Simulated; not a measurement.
**ScAu3 (Fm-3m): convergence test of the plane-wave cutoff, by script**

How high a cutoff does ScAu3 (Fm-3m) need? A script is to give a convergence test of the plane-wave cutoff; the system is ScAu3 (Fm-3m).

Computed with an electronic-structure code, driven from Python. Level of theory: DFT r2SCAN, plane waves, PAW.

### Step 1. The structure

It takes space group Fm-3m (No. 225, cubic). The conventional cell has a = 6.629 Å, b = 6.629 Å, c = 6.629 Å, α = 90.00°, β = 90.00°, γ = 90.00°. Around Sc (site symmetry m-3m) lie 8 Au at 2.87 Å. Au (site symmetry -43m) has 4 Sc at 2.87 Å and 4 Au at 2.87 Å as nearest neighbours. Around Au (site symmetry m-3m) lie 8 Au at 2.87 Å.

No structure file is read: the coordinates are typed or built in the script.

### Step 2. The code

The input, scau3_ecut.py:

```python
"""Cutoff test for ScAu3."""

import dft as az
from ase import Atoms
import matplotlib.pyplot as plt

atoms = Atoms(
    ["Sc", "Au", "Au", "Au"],
    scaled_positions=[
        (0.0, 0.0, 0.0),
        (0.25, 0.25, 0.25),
        (0.75, 0.75, 0.75),
        (0.5, 0.5, 0.5),
    ],
    cell=[
        (0.0, 3.31449036, 3.31449036),
        (3.31449036, 0.0, 3.31449036),
        (3.31449036, 3.31449036, 0.0),
    ],
    pbc=True,
)
system = az.Crystal.from_ase(atoms)

calc = system.calculation()
calc = calc.functional("r2scan")
calc = calc.kpoints(6)
calc = calc.occupations("Fermi-Dirac", width=0.1)
calc = calc.mixing("msr1", preconditioner="kerker_dos")
calc = calc.scf(max_iterations=60, extra_bands=16, self_checks="low").stress()

rows = []
for value in [250, 325, 400, 475]:
    summary = calc.basis(value).run(threads=1, pin="off").report
    rows.append((value, summary["free_energy_ev"] / len(summary["lattice"]["sites"]), summary["n_iterations"], sum(summary["stress_gpa"][i][i] for i in range(3)) / 3, summary["n_pw"]))

print(" cutoff (eV)   F/atom (eV)    iterations       P (GPa)   plane waves")
for row in rows:
    print(f"{str(row[0]):>12s}  {row[1]:12.5f}  {row[2]:12d}  {row[3]:12.3f}  {row[4]:12d}")

# the last row is the reference
for row in rows[:-1]:
    shift = 1000 * (row[1] - rows[-1][1])
    print(f"{row[0]}: {shift:+.2f} meV/atom" + ("  (within 5 meV)" if abs(shift) < 5 else ""))
plt.figure(figsize=(4.5, 3))
plt.plot([str(row[0]) for row in rows], [1000 * (row[1] - rows[-1][1]) for row in rows], "o-")
plt.xlabel("cutoff (eV)")
plt.ylabel("F - F(last) (meV/atom)")
plt.tight_layout()
plt.savefig("ecut.png", dpi=100)
```

### Step 3. Launch

Command:

```bash
> python scau3_ecut.py
```

What it wrote:

```text
DeckWarning: basis.ecutwfc = 250 eV is below the records' recommended 500 eV, and the density's cutoff is lower with it unless basis.ecutrho_ratio is high enough to keep the records' density cutoff: compare with a run at a higher cutoff
DeckWarning: basis.ecutwfc = 325 eV is below the records' recommended 500 eV, and the density's cutoff is lower with it unless basis.ecutrho_ratio is high enough to keep the records' density cutoff: compare with a run at a higher cutoff
DeckWarning: basis.ecutwfc = 400 eV is below the records' recommended 500 eV, and the density's cutoff is lower with it unless basis.ecutrho_ratio is high enough to keep the records' density cutoff: compare with a run at a higher cutoff
DeckWarning: basis.ecutwfc = 475 eV is below the records' recommended 500 eV, and the density's cutoff is lower with it unless basis.ecutrho_ratio is high enough to keep the records' density cutoff: compare with a run at a higher cutoff
 cutoff (eV)   F/atom (eV)    iterations       P (GPa)   plane waves
         250  -10407.34350             7         1.796           645
         325  -10408.37622             8        -0.288           941
         400  -10408.39876             8        -0.328          1363
         475  -10408.40280             8        -0.335          1687
250: +1059.30 meV/atom
325: +26.57 meV/atom
400: +4.03 meV/atom  (within 5 meV)
```

(Warnings from the package without file and line.)

Wall time 10 s (1 thread of Intel Xeon 6975P-C (Granite Rapids), shared host); peak memory 0.72 GiB.

### Step 4. The runs side by side

From the records of these 4 runs:

| run | cutoff (eV) | energy from run 4 (meV/atom) | pressure (GPa) | SCF cycles | CPU time (s) |
| --- | --- | --- | --- | --- | --- |
| 1 | 250 | 1059.30 | 1.80 | 7 | 1.4 |
| 2 | 325 | 26.57 | -0.29 | 8 | 1.7 |
| 3 | 400 | 4.03 | -0.33 | 8 | 2.5 |
| 4 | 475 | 0.00 | -0.33 | 8 | 3.5 |

Energies are free energies F = E - TS of the smeared occupations. 

### Step 5. Summary of results

```
                              quantity           value
                         runs compared               4
       last run but one, from the last  +4.03 meV/atom
within 5 meV/atom of the last run from             400
```

**Reading.** From cutoff 400 eV on it stays within 5 meV/atom of the last run, but not within 1. The energy falls with every larger basis, as the variational principle has it. The mesh is modest for a metal, so energies can be off by several to tens of meV an atom and pressures by half a GPa or more; differences at equal mesh fare better. Spin-orbit coupling, which matters for elements this heavy, is left out. The structure comes from a database of computed cells and needn't be a stable or known phase. Shifts are counted from the last row, which is itself no proven limit.
